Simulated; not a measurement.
# Ti2Cd: stress in a strained cell, part 2 of 2

Aim: deform Ti2Cd (equal xx and yy strain of -2 %) and compute stress, forces and field gradients with LAPW, PAW and all-electron datasets made for the crystal.

DFT LDA; a database cell (COD). «Crystal datasets» are all-electron PAW datasets made for this crystal. Earlier steps stand in the parts before.

## 5. Datasets made for this crystal

The input, input.yaml:

```yaml
crystal:
  lattice:
    - [-1.40385, 1.40385, 6.71]
    - [1.40385, -1.40385, 6.71]
    - [1.40385, 1.40385, -6.71]
  atoms:
    - { symbol: Ti, position: [0.324, 0.324, 0.0] }
    - { symbol: Ti, position: [0.676, 0.676, 0.0] }
    - { symbol: Cd, position: [0.0, 0.0, 0.0] }
kpoints:
  mp_grid: { grid: [16, 16, 16] }
scf:
  occupations: { method: fermi_dirac, width: 0.08 }
hamiltonian:
  xc: lda
  pseudopotentials: { kind: all_electron, datasets: crystal }
output:
  forces: true
  stress: true
  eigenvalues: true
  efg: { contact_densities: true }
```

The run is started by

```
$ dft run input.yaml --threads 1 --pin off --max-ram 4096MiB --backend cpu --events-out ev --progress --plain --runs-dir out
```

The program printed:

```text
basis.fft_grid_basis auto: the FFT boxes are laid along the combinations [[1, 0, 1], [0, 1, 1], [0, 0, 1]] of the cell's own vectors, 2.808, 2.808 and 6.998 Å long. The dense box has 15×15×40 points. Along the cell's own vectors, as sized, it would have 40×40×40, 7.11 times as many. Of the 16 symmetry operations that the crystal satisfies within crystal.symmetry.tolerance (time reversal apart; of a slab, those that keep its plane) the dense box along the cell's own vectors carries 16, and the one as laid loses 12 of those. basis.fft_grid_basis: typed keeps the cell's own vectors: state it where this run's energies or levels are differenced outside the engine with another run's, or held beside a run that keeps those vectors.
hamiltonian.pseudopotentials.datasets: crystal makes datasets for this crystal and solves the spheres of its atoms anew in each pass: cutoff 260.0 eV, the density's 1040.0 eV; for an error of 0.50 meV an atom under PBE, 1.5 meV for the cell; an energy difference from a run of another recipe may be off by several times the error for the cell, under r2SCAN by more, where some 0.1 meV an atom stays at smaller errors; Ti in spheres of 1.376 Å, 4 of its electrons in bands, 8 on its site; Cd in spheres of 1.376 Å, 12 of its electrons in bands; only band paths and densities of states list, in semicore columns, the levels of the semicore shells that are solved separately: 3s of Ti, 3p of Ti
band count auto-derived: 19 (N_el = 20.0; filled up to band 10; 14 by the electrons, moments and atoms)
Cd: output.efg is read without spin–orbit coupling, which moves field gradients at and beside such atoms by some per cent and up to a factor of two; PAW files take it under magnetization.noncollinear and magnetization.spin_orbit
Engine: dft
Pseudopotentials: kind: all_electron
Pseudopotential: Ti, paw, valence charge 12, recommended cutoff 260 eV (normal), Koelling and Harmon's equation, gaussian nucleus
Pseudopotential: Cd, paw, valence charge 12, recommended cutoff 260 eV (normal), Koelling and Harmon's equation, gaussian nucleus
Functional definition: SPW92
  exchange = slater_x
  correlation = pw_c
Crystal: 3 atoms, lattice volume = 52.896 Å³
Basis set: ecut = 260 eV, 509 PW (Γ), FFT grids on a1+a3, a2+a3, a3
Bands: 19, of which v1, the nominal top of the filled ones, is band 10 counted from 1 (9 counted from 0)
Symmetry: 16 space group operations
Space group: I4/mmm (ITA 139), of the structure as read, at distance tolerance 3.8e-5 Å
k-points: 349 of 4096
Non-local potential: Ti, projectors of the file, l = 0: 1, l = 1: 1, l = 2: 2
Non-local potential: Cd, projectors of the file, l = 0: 1, l = 1: 1, l = 2: 2
PAW form: soft (Blöchl's): semilocal exchange-correlation on the pseudo side does not see the compensation charge
PAW one-centre angular grid: Ti, 590 points (default); XC on its mesh's 1951 points in the sphere
PAW one-centre angular grid: Cd, 590 points (default); XC on its mesh's 1869 points in the sphere
Initial density: superposition of atomic densities (neutral atoms: chi_scale 0, normalization atom)
Initial wavefunctions: pseudopotential atomic-orbital guess
Functional: x = slater, c = lda
iter 1 solved again at ethr=7.14e-2 eV; its pass at ethr=1.00e-1 eV (dr2=1.43e1 eV) is discarded
SCF iter   1: F=—  HF=-198470.258598 eV  |F-HF|=—  |Δ(HF+E_count)|=         —  Δρ=6.96e-2  dr2=1.40e1  ethr=7.14e-2  ⟨swp⟩=2.0  Hψ=36965  notcnv=0
preconditioner: auto → Kerker (q_TF=auto, 2.320 Å⁻¹)  [metal: Δε(μ)=0.002 eV  Ē_g=6.577 eV  σ=0.080 eV  W_gap=0.01  n_scr=12 (ndim 8)  ℏωp=22.8 eV  f_vac=0.000  D(μ)=2.78/eV (n_scr^D=22)]
SCF iter   2: F=—  HF=-198468.446358 eV  |F-HF|=—  |Δ(HF+E_count)|=    1.81e0  Δρ=3.71e-2  dr2=4.66e0  ethr=7.02e-2  ⟨swp⟩=2.0  Hψ=13264  notcnv=0  defer=1
iter 3 solved again at ethr=1.79e-3 eV; its pass at ethr=2.33e-2 eV (dr2=3.58e-1 eV) is discarded
SCF iter   3: F=—  HF=-198467.565375 eV  |F-HF|=—  |Δ(HF+E_count)|=   8.81e-1  Δρ=1.08e-2  dr2=3.45e-1  ethr=1.79e-3  ⟨swp⟩=2.5  Hψ=31146  notcnv=0  defer=10
SCF iter   4: F=—  HF=-198467.496739 eV  |F-HF|=—  |Δ(HF+E_count)|=   6.86e-2  Δρ=4.10e-3  dr2=1.08e-2  ethr=1.72e-3  ⟨swp⟩=2.9  Hψ=13766  notcnv=0  defer=24
SCF iter   5: F=—  HF=-198467.498391 eV  |F-HF|=—  |Δ(HF+E_count)|=   1.65e-3  Δρ=1.63e-3  dr2=1.72e-3  ethr=5.41e-5  ⟨swp⟩=3.1  Hψ=14067  notcnv=0  defer=2
SCF iter   6: F=—  HF=-198467.499462 eV  |F-HF|=—  |Δ(HF+E_count)|=   1.07e-3  Δρ=4.53e-4  dr2=1.07e-4  ethr=8.60e-6  ⟨swp⟩=2.9  Hψ=14992  notcnv=0  defer=1
SCF iter   7: F=—  HF=-198467.499485 eV  |F-HF|=—  |Δ(HF+E_count)|=   2.34e-5  Δρ=1.53e-4  dr2=1.44e-5  ethr=5.35e-7  ⟨swp⟩=3.0  Hψ=13353  notcnv=0
SCF iter   8: F=—  HF=-198467.499488 eV  |F-HF|=—  |Δ(HF+E_count)|=   2.89e-6  Δρ=6.13e-5  dr2=2.55e-6  ethr=7.22e-8  ⟨swp⟩=2.9  Hψ=10935  notcnv=0
SCF iter   9: F=—  HF=-198467.499488 eV  |F-HF|=—  |Δ(HF+E_count)|=   4.96e-7  Δρ=1.27e-5  dr2=1.42e-7  ethr=1.28e-8  ⟨swp⟩=3.0  Hψ=11612  notcnv=0
SCF iter  10: F=-198467.499488 eV  HF=-198467.499488 eV  |F-HF|=5.91e-8  |Δ(HF+E_count)|=  6.40e-10  Δρ=9.49e-6  dr2=6.29e-8  ethr=7.10e-10  ⟨swp⟩=3.3  Hψ=13881  notcnv=0
SCF 1 converged in 10 iterations: F = -198467.499490 eV  dr2 = 6.29e-8
  Residual-converged pass: ⟨swp⟩=3.8  Hψ=14032  notcnv=0  max |occ|·‖R‖ = 6.5e-6 eV (tolerance 6.5e-6 eV)  dr2=6.35e-8  dr2_onsite=2.92e-8  max |Δocc| = 4.4e-9
SCF converged after 10 iterations
Free energy (F): -198467.499490 eV
Harris-Foulkes:  -198467.499490 eV  (|F-HF|=5.91e-8)
Internal energy: -198467.454839 eV  (E = F + TS)
E sigma→0 (E₀):  -198467.477165 eV
Entropy (-TS):   -0.044651 eV (-14.884 meV/atom)
Past the cutoff: the bands carry plane waves up to 1.75 times it, of which those up to 1.5 times it add -0.000265 eV an atom, each by itself; the spheres take 0.000279 eV an atom off the energy for waves past 1.75 times it
By the cutoff:   a pressure is off by up to 0.007 GPa (1.2 times the spheres' own share and the shells' term, over an atom's volume, and 0.004 GPa: a bound that held against runs at twice the plane waves)
Past the cutoffs: a stress includes 0.0013 GPa for waves and charges beyond them, in addition to the slope of what the spheres take
In the spheres:  the bands' charges fall short by 3.5e-7 e at most (sound up to 1e-3), those of shells solved beside the bands by 1.4e-6 e (sound up to 5e-4)
Fermi energy:    15.154006 eV
--- Per-component energies (eV) ---
  The terms above E_closure are by the made datasets' own strengths, without shells solved beside the bands.
--- Forces (eV/Å), atoms counted from 1 ---
  atom   1  Ti     0.00000000     0.00000000    -0.16705698
  atom   2  Ti     0.00000000     0.00000000     0.16705698
  atom   3  Cd     0.00000000     0.00000000     0.00000000
  max |Σ_I F_I| component: 1.11e-16 eV/Å
--- Stress (GPa, compression-positive) ---
       -3.981775       0.000000      -0.000000
        0.000000      -3.981775      -0.000000
        0.000000       0.000000      -5.247748
  P = ⅓ Tr σ = -4.4038 GPa (-44.038 kbar)
  It holds what live shells' own plane waves past their cutoff add
--- PAW observables at the nuclei: V_zz in 10²¹ V/m², potentials from the cell's mean, atoms counted from 1 ---
  atom   1  Ti V_zz =    -0.590433   η = 0.0000   by run symmetry: allowed
            electrostatic potential = -2529.721522 V   contact ρ = 56471.298348 e/Å³
  atom   2  Ti V_zz =    -0.590433   η = 0.0000   by run symmetry: allowed
            electrostatic potential = -2529.721522 V   contact ρ = 56471.298348 e/Å³
  atom   3  Cd V_zz =   -10.970070   η = 0.0000   by run symmetry: allowed
            electrostatic potential = -7706.054528 V   contact ρ = 1031726.045665 e/Å³
--- Band table (eV; the first three rows and the last of 349) ---
  k-point 0: bands = ["5.3353", "5.7562", "6.9341", "6.9341", "7.2553", "7.4071", "11.4989", "11.9486", "13.6911", "14.3442", "15.1125", "16.6965", "16.6965", "17.0655", "18.0463", "18.1805", "18.1805"]
  k-point 1: bands = ["5.4028", "5.8345", "6.8804", "6.9031", "7.2020", "7.5470", "11.6715", "12.0649", "13.7820", "14.4148", "15.1845", "16.6030", "16.8005", "16.8915", "17.8040", "18.1445", "18.4342"]
  k-point 2: bands = ["5.6021", "6.0321", "6.7434", "6.8155", "7.0384", "7.9915", "12.1556", "12.3983", "14.0412", "14.6070", "15.3884", "16.3617", "16.5649", "17.0265", "17.3991", "18.0456", "18.3015"]
  k-point 348: bands = ["5.3350", "5.7536", "6.9345", "6.9345", "7.2553", "7.7741", "9.8281", "13.0621", "13.7135", "15.0826", "15.2001", "16.6076", "16.6076", "17.1495", "18.0434", "18.3386", "18.3386"]
```

Run time: 48 s. Hardware: 1 thread of Arm Neoverse V2, shared host; peak memory 1.2 GiB.

In short: pressure -4.40 GPa; no gap; largest force 0.167 eV/Å; Vzz Ti1 -0.59 (η = 0.00), Cd3 -10.97 (η = 0.00) (10²¹ V/m²).

## 6. Stress and forces compared

Stress (GPa, compression positive):

```
          method     xx     yy     zz    yz    xz    xy
            LAPW  -3.98  -3.98  -5.25  0.00  0.00  0.00
             PAW  -3.99  -3.99  -5.25  0.00  0.00  0.00
crystal datasets  -3.98  -3.98  -5.25  0.00  0.00  0.00
```

Forces (eV/Å):

```
atom  LAPW x  LAPW y  LAPW z  PAW x  PAW y   PAW z  crystal datasets x  crystal datasets y  crystal datasets z
 Ti1   0.000   0.000  -0.167  0.000  0.000  -0.169               0.000               0.000              -0.167
 Ti2   0.000   0.000   0.167  0.000  0.000   0.169               0.000               0.000               0.167
 Cd3   0.000   0.000   0.000  0.000  0.000   0.000               0.000               0.000               0.000
```

```
          method  pressure (GPa)  largest force (eV/Å)  Vzz Ti1 (10²¹ V/m²)  Vzz Cd3 (10²¹ V/m²)  SCF cycles, by the record's count
            LAPW           -4.41                 0.167                    –                    –                                 11
             PAW           -4.41                 0.169                -0.61               -10.64                                  7
crystal datasets           -4.40                 0.167                -0.59               -10.97                                 10
```

## 7. Outcome

The summary covers parts 1 to 2.

```
                                 quantity                                              value
                                 pressure  LAPW -4.41, PAW -4.41, crystal datasets -4.40 GPa
largest shear or deviatoric stress (LAPW)                                           0.84 GPa
```

The largest part of the stress beyond the pressure is 0.84 GPa in size, in the zz component; the atoms are carried along and not relaxed. No run of the undeformed cell stands beside it, so pressure and stress hold what the given cell had before the change, as far as its symmetry allows. PAW: stress within 0.01 GPa of LAPW, forces within 2 meV/Å. Crystal datasets: stress within 0.01 GPa of LAPW, forces within 1 meV/Å.
